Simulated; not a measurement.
# TiB: antiphase boundaries

Aim: for TiB, find the energy of an antiphase boundary.

Computed with an electronic-structure code (DFT PBE, scalar-relativistic, plane waves, PAW, unless a step's input says otherwise).

2 further runs of the same task are left out: 2 set aside as unsound or not needed.

## (1) The system as given

The structure is cubic, space group F-43m (No. 216). Conventional cell: a = 4.960 Å, b = 4.960 Å, c = 4.960 Å, α = 90.00°, β = 90.00°, γ = 90.00°. Ti (site symmetry -43m) has 4 B at 2.15 Å as nearest neighbours. B (site symmetry -43m) is surrounded by 4 Ti at 2.15 Å.

Structure file:

```xyz
2
Lattice="0.0000 2.4798 2.4798 2.4798 0.0000 2.4798 2.4798 2.4798 0.0000" Properties=species:S:1:pos:R:3 pbc="T T T"
Ti    1.2399    1.2399    1.2399
B     0.0000    0.0000    0.0000
```

This cell was relaxed beforehand with the same method: volume 15.25 Å³/atom, gap on the mesh none (metal).

## (2) The bulk in the plane's own cell

The same crystal, re-cut so that c stands normal to the (001) plane; its mesh matches that of the cells to come, so errors of the mesh cancel.

The input, input.yaml:

```yaml
crystal:
  lattice:
    - [3.506993721, 0.0, 0.0]
    - [0.0, 3.506993721, 0.0]
    - [0.0, 0.0, 4.9596380834]
  atoms:
    - { symbol: B, position: [0.0, 0.0, 0.0] }
    - { symbol: Ti, position: [0.0, 0.5, 0.25] }
    - { symbol: B, position: [0.5, 0.5, 0.5] }
    - { symbol: Ti, position: [0.5, 0.0, 0.75] }
basis:
  ecutwfc: 420
kpoints:
  mp_grid: { grid: [10, 10, 8] }
hamiltonian:
  xc: pbe
scf:
  occupations: { method: gaussian, width: 0.1 }
output:
  forces: true
  stress: true
  eigenvalues: true
```

Command:

```sh
> dft run input.yaml --threads 2 --pin off --max-ram 5120MiB --backend cpu --events-out ev --progress --plain --runs-dir out
```

What it wrote (excerpt; [...] marks lines left out):

```text
Warning: RAYON_NUM_THREADS=2 ignored (pool sized by the plan → 2); use --threads N
[...]
Pseudopotentials: kind: paw
Pseudopotential: B, paw, valence charge 3, recommended cutoff 420 eV (normal), B.paw
Pseudopotential: Ti, paw, valence charge 12, recommended cutoff 420 eV (normal), Ti.paw
Functional definition: PBE
[...]
Crystal: 4 atoms, lattice volume = 60.999 Å³
Basis set: ecut = 420 eV, 1197 PW (Γ), exchange–correlation on 48×48×72 points (8 copies of the dense FFT grid, shifted against one another)
Bands: 19, of which v1, the nominal top of the filled ones, is band 15 counted from 1 (14 counted from 0)
Symmetry: 16 space group operations
Space group: F-43m (ITA 216), of the structure as read, at distance tolerance 3.9e-5 Å
k-points: 105 of 800 (time reversal used)
[...]
SCF iter   1: F=—  HF=-5308.323314 eV  |F-HF|=—  |Δ(HF+E_count)|=         —  Δρ=2.95e-3  dr2=1.76e-3  ethr=1.77e-3  ⟨swp⟩=4.4  Hψ=7956  notcnv=0
[...]
SCF iter   6: F=-5308.324681 eV  HF=-5308.324681 eV  |F-HF|=4.72e-9  |Δ(HF+E_count)|=   1.48e-8  Δρ=4.36e-6  dr2=1.11e-8  ethr=3.33e-10  ⟨swp⟩=5.2  Hψ=8184  notcnv=0
[...]
SCF converged after 6 iterations
Free energy (F): -5308.324681 eV
[...]
E sigma→0 (E₀):  -5308.316006 eV
Entropy (-TS):   -0.017350 eV (-4.337 meV/atom)
Fermi energy:    8.219615 eV
[...]
--- Forces (eV/Å), atoms counted from 1 ---
  atom   1  B      0.00000000    -0.00000000     0.00000000
  atom   2  Ti     0.00000000     0.00000000     0.00000000
  atom   3  B      0.00000000    -0.00000000     0.00000000
  atom   4  Ti     0.00000000     0.00000000     0.00000000
[...]
--- Stress (GPa, compression-positive) ---
        0.023449       0.000000       0.000000
        0.000000       0.023449      -0.000000
        0.000000       0.000000      -0.133458
  P = ⅓ Tr σ = -0.0289 GPa (-0.289 kbar)
--- Band table (eV; the first three rows and the last of 105) ---
  k-point 0: bands = ["-47.9035", "-47.8873", "-24.2475", "-24.1794", "-24.1794", "-24.1304", "-24.1304", "-24.1292", "0.5060", "3.5674", "5.4561", "7.2469", "7.2474", "7.2474", "8.8987", "9.0792", "9.0792", "10.3850", "10.3862"]
[...]
```

Wall time 4.7 s (2 threads of AMD EPYC 7R43 (Zen 3), shared host); peak memory 0.48 GiB.

## (3) A bulk reference on a matched mesh

The same crystal, re-cut to the cell of the runs to come, so that errors of the mesh cancel.

input.yaml, as its differences from that of step 2:

```diff
@@ -13,3 +13,3 @@
 kpoints:
-  mp_grid: { grid: [10, 10, 8] }
+  mp_grid: { grid: [16, 16, 16] }
 hamiltonian:
```

Command:

```sh
> dft run input.yaml --threads 2 --pin off --max-ram 5120MiB --backend cpu --events-out ev --progress --plain --runs-dir out
```

What it wrote (excerpt; [...] marks lines left out):

```text
Warning: RAYON_NUM_THREADS=2 ignored (pool sized by the plan → 2); use --threads N
[...]
[... 4 set-up lines as earlier in the session ...]
[...]
Crystal: 4 atoms, lattice volume = 60.999 Å³
Basis set: ecut = 420 eV, 1197 PW (Γ), exchange–correlation on 48×48×72 points (8 copies of the dense FFT grid, shifted against one another)
Bands: 19, of which v1, the nominal top of the filled ones, is band 15 counted from 1 (14 counted from 0)
[... 2 set-up lines as earlier in the session ...]
k-points: 405 of 4096 (time reversal used)
[...]
SCF converged after 6 iterations
Free energy (F): -5308.325856 eV
[...]
E sigma→0 (E₀):  -5308.316735 eV
Entropy (-TS):   -0.018242 eV (-4.561 meV/atom)
Fermi energy:    8.221580 eV
[...]
--- Forces (eV/Å), atoms counted from 1 ---
  atom   1  B     -0.00000000     0.00000000     0.00000000
  atom   2  Ti     0.00000000     0.00000000    -0.00000000
  atom   3  B     -0.00000000    -0.00000000     0.00000000
  atom   4  Ti     0.00000000     0.00000000    -0.00000000
[...]
--- Stress (GPa, compression-positive) ---
       -0.036996       0.000000       0.000000
        0.000000      -0.036996       0.000000
        0.000000       0.000000      -0.019967
  P = ⅓ Tr σ = -0.0313 GPa (-0.313 kbar)
--- Band table (eV; the first three rows and the last of 405) ---
  k-point 0: bands = ["-47.9016", "-47.8853", "-24.2465", "-24.1771", "-24.1771", "-24.1281", "-24.1281", "-24.1281", "0.5067", "3.5685", "5.4571", "7.2484", "7.2484", "7.2487", "8.8994", "9.0802", "9.0802", "10.3869", "10.3869"]
[...]
```

Wall time 17 s (2 threads of AMD EPYC 7R43 (Zen 3), shared host); peak memory 0.76 GiB.

## (4) Building the (001) antiphase boundary, species swapped

The upper half of the cell takes the other sublattice, which makes two boundaries. Atoms and height relax; energies count from the bulk on a matched mesh, -1327.0790 eV an atom.

The cell holds 8 B, 8 Ti: a = 3.507 Å, b = 3.507 Å, c = 19.839 Å, α = 90.00°, β = 90.00°, γ = 90.00°.

## (5) The relaxation run

The input, input.yaml:

```yaml
crystal:
  lattice:
    - [3.506993721, 0.0, 0.0]
    - [0.0, 3.506993721, 0.0]
    - [0.0, 0.0, 19.8385523336]
  atoms:
    - { symbol: B, position: [0.0, 0.0, 0.0] }
    - { symbol: Ti, position: [0.0, 0.5, 0.0625] }
    - { symbol: B, position: [0.5, 0.5, 0.125] }
    - { symbol: Ti, position: [0.5, 0.0, 0.1875] }
    - { symbol: B, position: [0.0, 0.0, 0.25] }
    - { symbol: Ti, position: [0.0, 0.5, 0.3125] }
    - { symbol: B, position: [0.5, 0.5, 0.375] }
    - { symbol: Ti, position: [0.5, 0.0, 0.4375] }
    - { symbol: Ti, position: [0.0, 0.0, 0.5] }
    - { symbol: B, position: [0.0, 0.5, 0.5625] }
    - { symbol: Ti, position: [0.5, 0.5, 0.625] }
    - { symbol: B, position: [0.5, 0.0, 0.6875] }
    - { symbol: Ti, position: [0.0, 0.0, 0.75] }
    - { symbol: B, position: [0.0, 0.5, 0.8125] }
    - { symbol: Ti, position: [0.5, 0.5, 0.875] }
    - { symbol: B, position: [0.5, 0.0, 0.9375] }
basis:
  ecutwfc: 420
kpoints:
  mp_grid: { grid: [10, 10, 2] }
hamiltonian:
  xc: pbe
scf:
  occupations: { method: gaussian, width: 0.1 }
output:
  forces: true
  stress: true
  eigenvalues: true
  populations: true
  write_density: true
  write_potential: true
  elf: true
  volumetric_format: npy
relax:
  adjacent_minimum: "off"
  f_tol: 0.02
  max_steps: 45
  cell: { fix: [a, b, alpha, beta, gamma], stress_tol: 0.1 }
```

Command:

```sh
> dft run input.yaml --threads 2 --pin off --max-ram 5120MiB --backend cpu --events-out ev --progress --plain --runs-dir out
```

What it wrote (excerpt; [...] marks lines left out):

```text
Warning: RAYON_NUM_THREADS=2 ignored (pool sized by the plan → 2); use --threads N
[...]
[... 4 set-up lines as earlier in the session ...]
[...]
Crystal: 16 atoms, lattice volume = 243.994 Å³
Basis set: ecut = 420 eV, 4775 PW (Γ), exchange–correlation on 48×48×270 points (8 copies of the dense FFT grid, shifted against one another)
Bands: 76, of which v1, the nominal top of the filled ones, is band 60 counted from 1 (59 counted from 0)
Symmetry: 8 space group operations
Space group: Pmma (ITA 51), of the structure as read, at distance tolerance 6.2e-5 Å
k-points: 72 of 200
[...]
SCF iter   1: F=—  HF=-21229.411182 eV  |F-HF|=—  |Δ(HF+E_count)|=         —  Δρ=1.60e-2  dr2=5.03e0  ethr=1.77e-3  ⟨swp⟩=5.8  Hψ=21860  notcnv=0
[...]
relax step  10: F+E_penalty+E_count = -21237.13907756 eV  Δ(F+E_penalty+E_count) = -2.326e-1 eV  max|allowed force component| = 9.437e-1 eV/Å  Δτ_max = 0.1943 Å  P = +1.845 GPa  Ω = 227.311 Å³  energy of the carried Pulay correction = +8.070e-3 eV  fix = [a, b, alpha, beta, gamma]  [...]
relax step  13: F+E_penalty+E_count = -21237.47617030 eV  Δ(F+E_penalty+E_count) = -1.218e-1 eV  max|allowed force component| = 2.265e-1 eV/Å  Δτ_max = 0.0977 Å  P = -0.378 GPa  Ω = 230.276 Å³  energy of the carried Pulay correction = +6.594e-3 eV  fix = [a, b, alpha, beta, gamma]  [...]
relax step  14: F+E_penalty+E_count = -21237.50320347 eV  Δ(F+E_penalty+E_count) = -2.703e-2 eV  max|allowed force component| = 5.080e-2 eV/Å  Δτ_max = 0.0750 Å  P = -1.602 GPa  Ω = 232.136 Å³  energy of the carried Pulay correction = +5.677e-3 eV  fix = [a, b, alpha, beta, gamma]  [...]
```

[end of part 1 of 2]
